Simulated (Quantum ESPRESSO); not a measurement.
HfTi:

```
CELL_PARAMETERS angstrom
3.08991 -0.02300 0.00091
-1.56487 2.62756 0.01486
0.00143 0.02768 4.80904
ATOMIC_POSITIONS crystal
Hf 0.56684 0.29088 0.45972
Ti 0.43316 0.70912 0.04028
```

The cell comes from a database or a generator and needn't be the stable form of this composition.

Below is the output of Quantum ESPRESSO 7.5 for this cell. Logs are shortened: lines on timing, memory, paths and dates and some standing lists are left out, and cuts for length are marked.

```text
This program is part of the open-source Quantum ESPRESSO suite
     for quantum simulation of materials; please cite
[... 6 lines left out ...]
     --------------------
     sticks:   dense  smooth     PW     G-vecs:    dense   smooth      PW
     Sum        1009     555    183                40869    16499    3089

     Using Slab Decomposition

     bravais-lattice index     =            0
     lattice parameter (alat)  =       5.8392  a.u.
     unit-cell volume          =     262.3068 (a.u.)^3
     number of atoms/cell      =            2
     number of atomic types    =            2
     number of electrons       =        24.00
     number of Kohn-Sham states=           19
     kinetic-energy cutoff     =      60.0000  Ry
     charge density cutoff     =     440.0000  Ry
     scf convergence threshold =      4.0E-10
     mixing beta               =       0.5000
     number of iterations used =            8  plain     mixing
     Exchange-correlation=  SLA  PW   PBX  PBC
                           (   1   4   3   4   0   0   0)

     celldm(1)=   5.839238  celldm(2)=   0.000000  celldm(3)=   0.000000
     celldm(4)=   0.000000  celldm(5)=   0.000000  celldm(6)=   0.000000

     crystal axes: (cart. coord. in units of alat)
               a(1) = (   0.999972  -0.007444   0.000296 )
               a(2) = (  -0.506433   0.850347   0.004809 )
               a(3) = (   0.000462   0.008957   1.556329 )

     reciprocal axes: (cart. coord. in units 2 pi/alat)
               b(1) = (  1.004482  0.598251 -0.003742 )
               b(2) = (  0.008795  1.181268 -0.006801 )
               b(3) = ( -0.000218 -0.003764  0.642559 )

     PseudoPot. # 1 for Hf read from file:
     Hf-sp.oncvpsp.upf
     Pseudo is Norm-conserving + core correction, Zval = 12.0
     Generated using ONCVPSP code by D. R. Hamann
     Using radial grid of 1656 points,  8 beta functions with:
                l(1) =   0
                l(2) =   0
                l(3) =   1
                l(4) =   1
                l(5) =   2
                l(6) =   2
                l(7) =   3
                l(8) =   3

     PseudoPot. # 2 for Ti read from file:
     ti_pbe_v1.4.uspp.F.UPF
     Pseudo is Ultrasoft + core correction, Zval = 12.0
     Generated by new atomic code, or converted to UPF format
     Using radial grid of  851 points,  6 beta functions with:
                l(1) =   0
                l(2) =   0
                l(3) =   1
                l(4) =   1
                l(5) =   2
                l(6) =   2
     Q(r) pseudized with  6 coefficients,  rinner =    1.000   1.000   1.000
                                                       1.000   1.000

     atomic species   valence    mass     pseudopotential
     Hf               12.00   178.49000     Hf( 1.00)
     Ti               12.00    47.86700     Ti( 1.00)

     No symmetry found

   Cartesian axes

     site n.     atom                  positions (alat units)
         1        Hf     tau(   1) = (   0.4197315   0.2472445   0.7170380  )
         2        Ti     tau(   2) = (   0.0740394   0.6001369   0.0662313  )

     number of k points=   304  Fermi-Dirac smearing, width (Ry)=  0.0037

     Number of k-points >= 100: set verbosity='high' to print them.

     Dense  grid:    40869 G-vectors     FFT dimensions: (  40,  40,  64)

     Smooth grid:    16499 G-vectors     FFT dimensions: (  30,  30,  45)

     Check: negative core charge=   -0.000002

     Initial potential from superposition of free atoms

     starting charge      22.9981, renormalised to      24.0000

     negative rho (up, down):  1.498E-03 0.000E+00
     Starting wfcs are   20 randomized atomic wfcs

     Self-consistent Calculation

     iteration #  1     ecut=    60.00 Ry     beta= 0.50
     Davidson diagonalization with overlap
     ethr =  1.00E-02,  avg # of iterations =  3.0

     negative rho (up, down):  4.591E-04 0.000E+00

     total energy              =    -230.84114267 Ry
     estimated scf accuracy    <       2.22923171 Ry

     iteration #  2     ecut=    60.00 Ry     beta= 0.50
     Davidson diagonalization with overlap
     ethr =  9.29E-03,  avg # of iterations =  3.9

     negative rho (up, down):  7.743E-04 0.000E+00

     total energy              =    -231.46074739 Ry
     estimated scf accuracy    <       7.85677200 Ry
[... 91 lines left out ...]
     iteration # 13     ecut=    60.00 Ry     beta= 0.50
     Davidson diagonalization with overlap
     ethr =  5.89E-11,  avg # of iterations =  1.6

     negative rho (up, down):  7.571E-04 0.000E+00

     total energy              =    -232.02612651 Ry
     estimated scf accuracy    <          5.4E-10 Ry

     iteration # 14     ecut=    60.00 Ry     beta= 0.50
     Davidson diagonalization with overlap
     ethr =  2.27E-12,  avg # of iterations =  2.9

     negative rho (up, down):  7.571E-04 0.000E+00

     End of self-consistent calculation

     Number of k-points >= 100: set verbosity='high' to print the bands.

     the Fermi energy is    14.1808 ev

!    total energy              =    -232.02612651 Ry
     estimated scf accuracy    <          4.8E-11 Ry
     smearing contrib. (-TS)   =      -0.00143464 Ry
     internal energy E=F+TS    =    -232.02469188 Ry

     The total energy is F=E-TS. E is the sum of the following terms:
     one-electron contribution =     -67.32760473 Ry
     hartree contribution      =      42.11088905 Ry
     xc contribution           =     -46.69338192 Ry
     ewald contribution        =    -160.11459428 Ry

     convergence has been achieved in  14 iterations

     negative rho (up, down):  7.571E-04 0.000E+00

     Forces acting on atoms (cartesian axes, Ry/au):

     atom    1 type  1   force =     0.01642387    0.00750060    0.11231241
     atom    2 type  2   force =    -0.01642387   -0.00750060   -0.11231241

     Total force =     0.160873     Total SCF correction =     0.000008

     Computing stress (Cartesian axis) and pressure

     negative rho (up, down):  7.571E-04 0.000E+00
          total   stress  (Ry/bohr**3)                   (kbar)     P=       92.09
   0.00020246  -0.00028748   0.00016359           29.78      -42.29       24.06
  -0.00028748   0.00066199   0.00006995          -42.29       97.38       10.29
   0.00016359   0.00006995   0.00101368           24.06       10.29      149.12

=------------------------------------------------------------------------------=
   JOB DONE.
=------------------------------------------------------------------------------=
```

Question: What input gives this log?

Answer: Single point with PBE, no spin polarisation. The files as run (others can give the same):

pw.in
```
&CONTROL
  calculation = 'scf'
  prefix = 'pwscf'
  outdir = './tmp'
  pseudo_dir = './pseudo'
  tprnfor = .true.
  tstress = .true.
  disk_io = 'nowf'
/
&SYSTEM
  ibrav = 0
  nat = 2
  ntyp = 2
  ecutwfc = 60
  ecutrho = 440
  nbnd = 19
  occupations = 'smearing'
  smearing = 'fd'
  degauss = 0.00367493
/
&ELECTRONS
  conv_thr = 4d-10
  electron_maxstep = 120
  mixing_beta = 0.5
/
ATOMIC_SPECIES
Hf   178.4900 Hf-sp.oncvpsp.upf
Ti    47.8670 ti_pbe_v1.4.uspp.F.UPF
CELL_PARAMETERS angstrom
   3.0899059700   -0.0230012500    0.0009132800
  -1.5648726500    2.6275640300    0.0148609300
   0.0014291200    0.0276772500    4.8090429100
ATOMIC_POSITIONS crystal
Hf     0.5668441700    0.2908769200    0.4597174700
Ti     0.4331558300    0.7091230800    0.0402825300
K_POINTS automatic
10 10 6 0 0 0
```

Potentials or basis: SSSP 1.3 efficiency PBE.
Launch:
```bash
$ OMP_NUM_THREADS=1 pw.x -in pw.in > pw.out
```

Time and hardware: the PBE single point behind this (2 atoms in its input) took 3.9 min (wall time) on one thread of Intel Xeon Platinum 8259CL (Skylake/Cascade Lake). The host was shared with other jobs, which can slow a run.
